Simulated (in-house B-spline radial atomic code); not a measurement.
# Am²⁵⁺: binding energies from hole states

Aim: binding energies of the shells of Am²⁵⁺, from runs with electrons taken out, set against the orbital energies of the parent.

Program: in-house B-spline radial atomic code version 1. Level of theory: Dirac-Hartree-Fock, average of configuration, Fermi nucleus, basis-set limit. These are calculated values, not measurements, unless marked.

**1. What is computed**

```
element       : americium (Z = 95)
charge        : +25
electrons     : 70
configuration : [Xe] 4f14 5d2
Hamiltonian   : Dirac-Coulomb
nucleus       : Fermi, rms radius 5.905 fm
```

Outer shells as boxes (Hund's rule):

[Xe] 4f14 5d2
```
[Xe] core
4f [↑↓][↑↓][↑↓][↑↓][↑↓][↑↓][↑↓]
5d [↑ ][↑ ][  ][  ][  ]
```

The boxes draw the filling by Hund's rule, which heavy ions in jj coupling don't follow; these runs average over all states of the configuration.

The run's settings:

```ini
Z = 95
electrons = 70.0
configuration = [Xe] 4f14 5d2
hamiltonian = dirac
method = hf
spin_polarised = False
nucleus = fermi
rms_radius = 5.9048
mass_number = 243
atomic_mass = 243.061379889
speed_of_light = 137.035999084
```

This reference run was done before. Its total energy is -30243.668421 hartree, and its levels are (the highest eight at most):

```csv
orbital,occupation,energy (eV),<r> (bohr)
4d5/2,6,-1468.41,0.3409
4f5/2,6,-1095.88,0.3246
4f7/2,8,-1081.78,0.3295
5s1/2,2,-954.73,0.6016
5p1/2,2,-874.47,0.6156
5p3/2,4,-792.81,0.6733
5d3/2,0.8,-679.64,0.7084
5d5/2,1.2,-665.74,0.7250
```

**2. The 3d3/2 hole**

In configurations, a minus sign after the shell means j = l − 1/2 and a plus sign j = l + 1/2; the count of electrons follows.

The settings differ from step 1 so:

```diff
@@ -1,4 +1,4 @@
 Z = 95
-electrons = 70.0
-configuration = [Xe] 4f14 5d2
+electrons = 69.0
+configuration = 1s2 2s2 2p6 3s2 3p6 3d-3 3d+6 4s2 4p6 4d10 4f14 5s2 5p6 5d2
 hamiltonian = dirac
```

Results of the run (chosen fields of its result record, rounded):

```text
status: converged
scf [iteration, energy, orbital gradient]:
  - [1, -29860.1807396, 5.75]
  - [2, -30029.7995716, 3.07]
  - [3, -30064.9817258, 0.902]
  - [4, -30068.4847664, 0.241]
  - [5, -30068.7663443, 0.118]
  - [6, -30068.8277744, 0.00332]
  - [7, -30068.8277991, 0.000433]
  - [8, -30068.8277998, 2.69e-05]
  - [9, -30068.8277998, 3.51e-07]
energy [hartree]: {"total": -30068.8277998, "kinetic": 37496.8585496, "nuclear": -76399.1682924, "coulomb": 9291.32248941, "exact_exchange": -457.840546343}
breit [hartree]: {"gaunt": 46.72831, "retardation": -4.899464, "frequency_dependence": -1.181094}
qed [hartree]: {"self_energy": 39.03785, "uehling": -10.22315, "wichmann_kroll": 0.5643799}
total_with_corrections [hartree]: -29998.7623515
orbitals [hartree, bohr; first row names the columns]:
  - ["name", "occ", "eps", "<r>"]
  - ["1s1/2", 2.0, -4657.0118, 0.013016]
  - ["2s1/2", 2.0, -911.6952, 0.053742]
  - ["2p1/2", 2.0, -880.19359, 0.043359]
  - ["2p3/2", 4.0, -714.94108, 0.053959]
  - ["3s1/2", 2.0, -255.78952, 0.13956]
  - ["3p1/2", 2.0, -241.30853, 0.13093]
  - ["3p3/2", 4.0, -202.53515, 0.14964]
  - ["3d3/2", 3.0, -180.63234, 0.12947]
  - ["3d5/2", 6.0, -172.9335, 0.13429]
  - ["4s1/2", 2.0, -86.235967, 0.30032]
  - ["4p1/2", 2.0, -79.67089, 0.29783]
  - ["4p3/2", 4.0, -68.969735, 0.33215]
  - ["4d3/2", 4.0, -58.497818, 0.3261]
  - ["4d5/2", 6.0, -56.576707, 0.33652]
  - ["4f5/2", 6.0, -42.851316, 0.31854]
  - ["4f7/2", 8.0, -42.39278, 0.32266]
  - ["5s1/2", 2.0, -36.810417, 0.59363]
  - ["5p1/2", 2.0, -33.829645, 0.60647]
  - ["5p3/2", 4.0, -30.721502, 0.66252]
  - ["5d3/2", 0.8, -26.504941, 0.69408]
  - ["5d5/2", 1.2, -25.98439, 0.70977]
sum_r [bohr^k]: {"-1": 804.3957, "1": 19.568, "2": 8.920785}
energy_minus_base [hartree]: 174.840621
energy_minus_base_with_corrections [hartree]: 174.494731
```

Run time: 0.83 s. Hardware: 1 thread, shared host.

energy_minus_base is the energy less that of the reference run.

**3. The 3d5/2 hole**

The settings differ from step 2 so:

```diff
@@ -2,3 +2,3 @@
 electrons = 69.0
-configuration = 1s2 2s2 2p6 3s2 3p6 3d-3 3d+6 4s2 4p6 4d10 4f14 5s2 5p6 5d2
+configuration = 1s2 2s2 2p6 3s2 3p6 3d-4 3d+5 4s2 4p6 4d10 4f14 5s2 5p6 5d2
 hamiltonian = dirac
```

Main fields:

```text
status: converged
scf [iteration, energy, orbital gradient]:
  - [1, -29868.1338726, 5.73]
  - [2, -30037.5716672, 3.1]
  - [3, -30072.6401148, 0.907]
  - [4, -30076.1323484, 0.248]
  - [5, -30076.4133682, 0.116]
  - [6, -30076.4745741, 0.00349]
  - [7, -30076.474599, 0.000429]
  - [8, -30076.4745997, 2.71e-05]
  - [9, -30076.4745997, 3.46e-07]
energy [hartree]: {"total": -30076.4745997, "kinetic": 37520.243614, "nuclear": -76435.0969672, "coulomb": 9296.51030799, "exact_exchange": -458.131554395}
breit [hartree]: {"gaunt": 46.84886, "retardation": -4.901198, "frequency_dependence": -1.175621}
qed [hartree]: {"self_energy": 39.01854, "uehling": -10.22267, "wichmann_kroll": 0.564355}
total_with_corrections [hartree]: -30006.3037472
orbitals [hartree, bohr; first row names the columns]:
  - ["name", "occ", "eps", "<r>"]
  - ["1s1/2", 2.0, -4656.6268, 0.013016]
  - ["2s1/2", 2.0, -911.40189, 0.053747]
  - ["2p1/2", 2.0, -880.10691, 0.043378]
  - ["2p3/2", 4.0, -714.48613, 0.053955]
  - ["3s1/2", 2.0, -255.70154, 0.13959]
  - ["3p1/2", 2.0, -241.67752, 0.13091]
  - ["3p3/2", 4.0, -202.26504, 0.14971]
  - ["3d3/2", 4.0, -180.62053, 0.12886]
  - ["3d5/2", 5.0, -172.77589, 0.13503]
  - ["4s1/2", 2.0, -86.222144, 0.30037]
  - ["4p1/2", 2.0, -79.690441, 0.2978]
  - ["4p3/2", 4.0, -68.943714, 0.33225]
  - ["4d3/2", 4.0, -58.55936, 0.32644]
  - ["4d5/2", 6.0, -56.518351, 0.3362]
  - ["4f5/2", 6.0, -42.940042, 0.31789]
  - ["4f7/2", 8.0, -42.324435, 0.32326]
  - ["5s1/2", 2.0, -36.806868, 0.59368]
  - ["5p1/2", 2.0, -33.832915, 0.60644]
  - ["5p3/2", 4.0, -30.714773, 0.66265]
  - ["5d3/2", 0.8, -26.518619, 0.69377]
  - ["5d5/2", 1.2, -25.969586, 0.71016]
sum_r [bohr^k]: {"-1": 804.7739, "1": 19.5663, "2": 8.922335}
energy_minus_base [hartree]: 167.193821
energy_minus_base_with_corrections [hartree]: 166.953336
```

Wall time 0.83 s (1 thread, shared host).

**4. The 4s hole**

The settings differ from step 3 so:

```diff
@@ -2,3 +2,3 @@
 electrons = 69.0
-configuration = 1s2 2s2 2p6 3s2 3p6 3d-4 3d+5 4s2 4p6 4d10 4f14 5s2 5p6 5d2
+configuration = 1s2 2s2 2p6 3s2 3p6 3d10 4s1 4p6 4d10 4f14 5s2 5p6 5d2
 hamiltonian = dirac
```

Main fields:

```text
status: converged
scf [iteration, energy, orbital gradient]:
  - [1, -29964.8829409, 5.59]
  - [2, -30124.9424163, 3.2]
  - [3, -30156.9675656, 0.98]
  - [4, -30160.1593606, 0.297]
  - [5, -30160.4212308, 0.106]
  - [6, -30160.4766804, 0.00401]
  - [7, -30160.4767089, 0.000366]
  - [8, -30160.4767093, 3.03e-05]
  - [9, -30160.4767093, 4.01e-07]
energy [hartree]: {"total": -30160.4767093, "kinetic": 37558.1581876, "nuclear": -76629.0040357, "coulomb": 9371.83293528, "exact_exchange": -461.463796381}
breit [hartree]: {"gaunt": 47.00608, "retardation": -4.929682, "frequency_dependence": -1.180868}
qed [hartree]: {"self_energy": 38.85031, "uehling": -10.17529, "wichmann_kroll": 0.5618861}
total_with_corrections [hartree]: -30090.306045
orbitals [hartree, bohr; first row names the columns]:
  - ["name", "occ", "eps", "<r>"]
  - ["1s1/2", 2.0, -4653.9079, 0.013016]
  - ["2s1/2", 2.0, -908.45033, 0.053766]
  - ["2p1/2", 2.0, -877.12319, 0.043383]
  - ["2p3/2", 4.0, -711.69156, 0.053985]
  - ["3s1/2", 2.0, -253.94058, 0.14004]
  - ["3p1/2", 2.0, -239.75893, 0.13129]
  - ["3p3/2", 4.0, -200.84911, 0.15015]
  - ["3d3/2", 4.0, -178.58164, 0.12943]
  - ["3d5/2", 6.0, -170.8794, 0.13496]
  - ["4s1/2", 1.0, -85.893285, 0.30251]
  - ["4p1/2", 2.0, -78.999958, 0.29925]
  - ["4p3/2", 4.0, -68.396442, 0.33399]
  - ["4d3/2", 4.0, -58.110835, 0.32856]
  - ["4d5/2", 6.0, -56.143756, 0.33876]
  - ["4f5/2", 6.0, -42.566281, 0.3211]
  - ["4f7/2", 8.0, -42.035693, 0.32591]
  - ["5s1/2", 2.0, -36.672039, 0.59472]
  - ["5p1/2", 2.0, -33.730502, 0.60818]
  - ["5p3/2", 4.0, -30.62291, 0.66443]
  - ["5d3/2", 0.8, -26.428896, 0.69614]
  - ["5d5/2", 1.2, -25.893462, 0.71229]
sum_r [bohr^k]: {"-1": 806.8141, "1": 19.49979, "2": 8.925265}
energy_minus_base [hartree]: 83.1917115
energy_minus_base_with_corrections [hartree]: 82.951038
```

Run time: 0.82 s. Hardware: 1 thread, shared host.

**5. The 4p1/2 hole**

The settings differ from step 4 so:

```diff
@@ -2,3 +2,3 @@
 electrons = 69.0
-configuration = 1s2 2s2 2p6 3s2 3p6 3d10 4s1 4p6 4d10 4f14 5s2 5p6 5d2
+configuration = 1s2 2s2 2p6 3s2 3p6 3d10 4s2 4p-1 4p+4 4d10 4f14 5s2 5p6 5d2
 hamiltonian = dirac
```

Main fields:

```text
status: converged
scf [iteration, energy, orbital gradient]:
  - [1, -29971.5352135, 5.57]
  - [2, -30131.642485, 3.15]
  - [3, -30163.5477945, 0.954]
  - [4, -30166.7362433, 0.285]
  - [5, -30166.99871, 0.103]
  - [6, -30167.0540732, 0.00396]
  - [7, -30167.0541013, 0.000368]
  - [8, -30167.0541017, 2.76e-05]
  - [9, -30167.0541017, 4.43e-07]
energy [hartree]: {"total": -30167.0541017, "kinetic": 37567.7855101, "nuclear": -76643.1826087, "coulomb": 9370.21554644, "exact_exchange": -461.872549554}
breit [hartree]: {"gaunt": 46.91572, "retardation": -4.921454, "frequency_dependence": -1.183782}
qed [hartree]: {"self_energy": 38.98611, "uehling": -10.21068, "wichmann_kroll": 0.5636024}
total_with_corrections [hartree]: -30096.8661167
orbitals [hartree, bohr; first row names the columns]:
  - ["name", "occ", "eps", "<r>"]
  - ["1s1/2", 2.0, -4654.1312, 0.013015]
  - ["2s1/2", 2.0, -908.59016, 0.053758]
  - ["2p1/2", 2.0, -877.13413, 0.043387]
  - ["2p3/2", 4.0, -711.78523, 0.053982]
  - ["3s1/2", 2.0, -254.06202, 0.1399]
  - ["3p1/2", 2.0, -239.68575, 0.13142]
  - ["3p3/2", 4.0, -200.89892, 0.15014]
  - ["3d3/2", 4.0, -178.58551, 0.12941]
  - ["3d5/2", 6.0, -170.91603, 0.13495]
  - ["4s1/2", 2.0, -85.569663, 0.30161]
  - ["4p1/2", 1.0, -79.333824, 0.3003]
  - ["4p3/2", 4.0, -68.568451, 0.3337]
  - ["4d3/2", 4.0, -57.948466, 0.32881]
  - ["4d5/2", 6.0, -56.205244, 0.33862]
  - ["4f5/2", 6.0, -42.516041, 0.32114]
  - ["4f7/2", 8.0, -42.062816, 0.32583]
  - ["5s1/2", 2.0, -36.707189, 0.59517]
  - ["5p1/2", 2.0, -33.692361, 0.60772]
  - ["5p3/2", 4.0, -30.636613, 0.66428]
  - ["5d3/2", 0.8, -26.418082, 0.69627]
  - ["5d5/2", 1.2, -25.898912, 0.71219]
sum_r [bohr^k]: {"-1": 806.9641, "1": 19.50006, "2": 8.924033}
energy_minus_base [hartree]: 76.6143191
energy_minus_base_with_corrections [hartree]: 76.3909662
```

Wall time 0.83 s (1 thread, shared host).

**6. The 4p3/2 hole**

The settings differ from step 5 so:

```diff
@@ -2,3 +2,3 @@
 electrons = 69.0
-configuration = 1s2 2s2 2p6 3s2 3p6 3d10 4s2 4p-1 4p+4 4d10 4f14 5s2 5p6 5d2
+configuration = 1s2 2s2 2p6 3s2 3p6 3d10 4s2 4p-2 4p+3 4d10 4f14 5s2 5p6 5d2
 hamiltonian = dirac
```

Main fields:

```text
status: converged
scf [iteration, energy, orbital gradient]:
  - [1, -29985.1178272, 5.65]
  - [2, -30142.7539474, 3.0]
  - [3, -30174.0855145, 0.862]
  - [4, -30177.2057089, 0.26]
  - [5, -30177.4618964, 0.11]
  - [6, -30177.5160323, 0.00382]
  - [7, -30177.5160601, 0.000356]
  - [8, -30177.5160605, 2.92e-05]
  - [9, -30177.5160605, 5.47e-07]
energy [hartree]: {"total": -30177.5160605, "kinetic": 37608.8620904, "nuclear": -76704.5286268, "coulomb": 9380.66028775, "exact_exchange": -462.509811852}
breit [hartree]: {"gaunt": 47.01572, "retardation": -4.922559, "frequency_dependence": -1.163759}
qed [hartree]: {"self_energy": 38.98938, "uehling": -10.21853, "wichmann_kroll": 0.5641068}
total_with_corrections [hartree]: -30107.2133663
orbitals [hartree, bohr; first row names the columns]:
  - ["name", "occ", "eps", "<r>"]
  - ["1s1/2", 2.0, -4653.6418, 0.013015]
  - ["2s1/2", 2.0, -908.30487, 0.053761]
  - ["2p1/2", 2.0, -876.93341, 0.043383]
  - ["2p3/2", 4.0, -711.46829, 0.053989]
  - ["3s1/2", 2.0, -253.84113, 0.13994]
  - ["3p1/2", 2.0, -239.595, 0.1313]
  - ["3p3/2", 4.0, -200.63943, 0.15033]
  - ["3d3/2", 4.0, -178.40161, 0.12945]
  - ["3d5/2", 6.0, -170.68732, 0.13498]
  - ["4s1/2", 2.0, -85.484372, 0.30161]
  - ["4p1/2", 2.0, -79.085243, 0.2993]
  - ["4p3/2", 3.0, -68.521735, 0.33526]
  - ["4d3/2", 4.0, -58.062239, 0.32876]
  - ["4d5/2", 6.0, -55.994733, 0.33905]
  - ["4f5/2", 6.0, -42.482542, 0.32159]
  - ["4f7/2", 8.0, -41.92109, 0.3264]
  - ["5s1/2", 2.0, -36.683221, 0.5956]
  - ["5p1/2", 2.0, -33.718307, 0.60848]
  - ["5p3/2", 4.0, -30.599613, 0.66366]
  - ["5d3/2", 0.8, -26.416244, 0.69654]
  - ["5d5/2", 1.2, -25.876314, 0.71276]
sum_r [bohr^k]: {"-1": 807.61, "1": 19.48075, "2": 8.913881}
energy_minus_base [hartree]: 66.1523603
energy_minus_base_with_corrections [hartree]: 66.0437167
```

Run time: 0.83 s. Hardware: 1 thread, shared host.

**7. The 4d3/2 hole**

The settings differ from step 6 so:

```diff
@@ -2,3 +2,3 @@
 electrons = 69.0
-configuration = 1s2 2s2 2p6 3s2 3p6 3d10 4s2 4p-2 4p+3 4d10 4f14 5s2 5p6 5d2
+configuration = 1s2 2s2 2p6 3s2 3p6 3d10 4s2 4p6 4d-3 4d+6 4f14 5s2 5p6 5d2
 hamiltonian = dirac
```

Main fields:

```text
status: converged
scf [iteration, energy, orbital gradient]:
  - [1, -29996.7987597, 5.52]
  - [2, -30153.900266, 2.51]
  - [3, -30184.6016455, 0.751]
  - [4, -30187.6847464, 0.231]
  - [5, -30187.9424469, 0.0905]
  - [6, -30187.9956857, 0.00454]
  - [7, -30187.9957142, 0.00041]
  - [8, -30187.9957148, 2.76e-05]
  - [9, -30187.9957148, 4.01e-07]
energy [hartree]: {"total": -30187.9957148, "kinetic": 37620.5830883, "nuclear": -76724.7606144, "coulomb": 9379.40349702, "exact_exchange": -463.221685759}
breit [hartree]: {"gaunt": 47.06501, "retardation": -4.936275, "frequency_dependence": -1.1789}
qed [hartree]: {"self_energy": 39.01364, "uehling": -10.21863, "wichmann_kroll": 0.5641314}
total_with_corrections [hartree]: -30117.6483388
orbitals [hartree, bohr; first row names the columns]:
  - ["name", "occ", "eps", "<r>"]
  - ["1s1/2", 2.0, -4653.4994, 0.013016]
  - ["2s1/2", 2.0, -908.35145, 0.053763]
  - ["2p1/2", 2.0, -876.89426, 0.043384]
  - ["2p3/2", 4.0, -711.55491, 0.053987]
  - ["3s1/2", 2.0, -253.90934, 0.13992]
  - ["3p1/2", 2.0, -239.62489, 0.13129]
  - ["3p3/2", 4.0, -200.73738, 0.15017]
  - ["3d3/2", 4.0, -178.38514, 0.12959]
  - ["3d5/2", 6.0, -170.76268, 0.13496]
  - ["4s1/2", 2.0, -85.660982, 0.30162]
  - ["4p1/2", 2.0, -78.929724, 0.29929]
  - ["4p3/2", 4.0, -68.526006, 0.33382]
  - ["4d3/2", 3.0, -58.081768, 0.32842]
  - ["4d5/2", 6.0, -56.145601, 0.33885]
  - ["4f5/2", 6.0, -42.373225, 0.32148]
  - ["4f7/2", 8.0, -41.981963, 0.32629]
  - ["5s1/2", 2.0, -36.69485, 0.59541]
  - ["5p1/2", 2.0, -33.70558, 0.60865]
  - ["5p3/2", 4.0, -30.623541, 0.66458]
  - ["5d3/2", 0.8, -26.390128, 0.69748]
  - ["5d5/2", 1.2, -25.885684, 0.71258]
sum_r [bohr^k]: {"-1": 807.8229, "1": 19.48169, "2": 8.911784}
energy_minus_base [hartree]: 55.672706
energy_minus_base_with_corrections [hartree]: 55.6087442
```

Run time: 0.82 s. Hardware: 1 thread, shared host.

**8. The 4d5/2 hole**

The settings differ from step 7 so:

```diff
@@ -2,3 +2,3 @@
 electrons = 69.0
-configuration = 1s2 2s2 2p6 3s2 3p6 3d10 4s2 4p6 4d-3 4d+6 4f14 5s2 5p6 5d2
+configuration = 1s2 2s2 2p6 3s2 3p6 3d10 4s2 4p6 4d-4 4d+5 4f14 5s2 5p6 5d2
 hamiltonian = dirac
```

Main fields:

```text
status: converged
scf [iteration, energy, orbital gradient]:
  - [1, -29999.5656093, 5.55]
  - [2, -30155.9602234, 2.53]
  - [3, -30186.5484665, 0.758]
  - [4, -30189.6107971, 0.23]
  - [5, -30189.8659954, 0.092]
  - [6, -30189.9188871, 0.00451]
  - [7, -30189.9189155, 0.000409]
  - [8, -30189.918916, 2.73e-05]
  - [9, -30189.9189161, 3.88e-07]
energy [hartree]: {"total": -30189.9189161, "kinetic": 37626.4915603, "nuclear": -76735.3449328, "coulomb": 9382.30834841, "exact_exchange": -463.373891996}
breit [hartree]: {"gaunt": 47.09454, "retardation": -4.936568, "frequency_dependence": -1.177381}
qed [hartree]: {"self_energy": 39.00882, "uehling": -10.21849, "wichmann_kroll": 0.5641245}
total_with_corrections [hartree]: -30119.5454933
orbitals [hartree, bohr; first row names the columns]:
  - ["name", "occ", "eps", "<r>"]
  - ["1s1/2", 2.0, -4653.3862, 0.013016]
  - ["2s1/2", 2.0, -908.26215, 0.053764]
  - ["2p1/2", 2.0, -876.85391, 0.043387]
  - ["2p3/2", 4.0, -711.42958, 0.053987]
  - ["3s1/2", 2.0, -253.85336, 0.13993]
  - ["3p1/2", 2.0, -239.58745, 0.1313]
  - ["3p3/2", 4.0, -200.67274, 0.15016]
  - ["3d3/2", 4.0, -178.40782, 0.12944]
  - ["3d5/2", 6.0, -170.65592, 0.13512]
  - ["4s1/2", 2.0, -85.632913, 0.30165]
  - ["4p1/2", 2.0, -79.123855, 0.29934]
  - ["4p3/2", 4.0, -68.397389, 0.33395]
  - ["4d3/2", 4.0, -58.084304, 0.32875]
  - ["4d5/2", 5.0, -56.104224, 0.33875]
  - ["4f5/2", 6.0, -42.476608, 0.32163]
  - ["4f7/2", 8.0, -41.860295, 0.32642]
  - ["5s1/2", 2.0, -36.687531, 0.59552]
  - ["5p1/2", 2.0, -33.717127, 0.60848]
  - ["5p3/2", 4.0, -30.61096, 0.66481]
  - ["5d3/2", 0.8, -26.414842, 0.6966]
  - ["5d5/2", 1.2, -25.861543, 0.7134]
sum_r [bohr^k]: {"-1": 807.9343, "1": 19.47613, "2": 8.908602}
energy_minus_base [hartree]: 53.7495047
energy_minus_base_with_corrections [hartree]: 53.7115897
```

It took 0.82 s on 1 thread, shared host.

**9. What the holes cost**

| hole | ΔSCF (eV) | with Breit, QED, recoil (eV) | −ε of the parent (eV) | −ε less ΔSCF (eV) |
| --- | --- | --- | --- | --- |
| 3d3/2 | 4757.66 | 4748.24 | 4784.17 | 26.51 |
| 3d5/2 | 4549.58 | 4543.03 | 4574.94 | 25.37 |
| 4s | 2263.76 | 2257.21 | 2270.95 | 7.19 |
| 4p1/2 | 2084.78 | 2078.70 | 2092.16 | 7.38 |
| 4p3/2 | 1800.10 | 1797.14 | 1805.94 | 5.84 |
| 4d3/2 | 1514.93 | 1513.19 | 1521.18 | 6.25 |
| 4d5/2 | 1462.60 | 1461.57 | 1468.41 | 5.81 |

What this shows: Every ΔSCF value lies below −ε, since the other electrons relax into the hole: by 26.5 eV for 3d3/2 and 5.81 eV for 4d5/2. The spin-orbit splitting of the 3d hole is 205.21 eV with those corrections. Two partly filled shells share a symmetry and can mix in the average, which may lower the energy, in these hole states: 3d3/2; 3d5/2; 4d3/2; 4d5/2. Values are for the free ion, measured from the vacuum level.
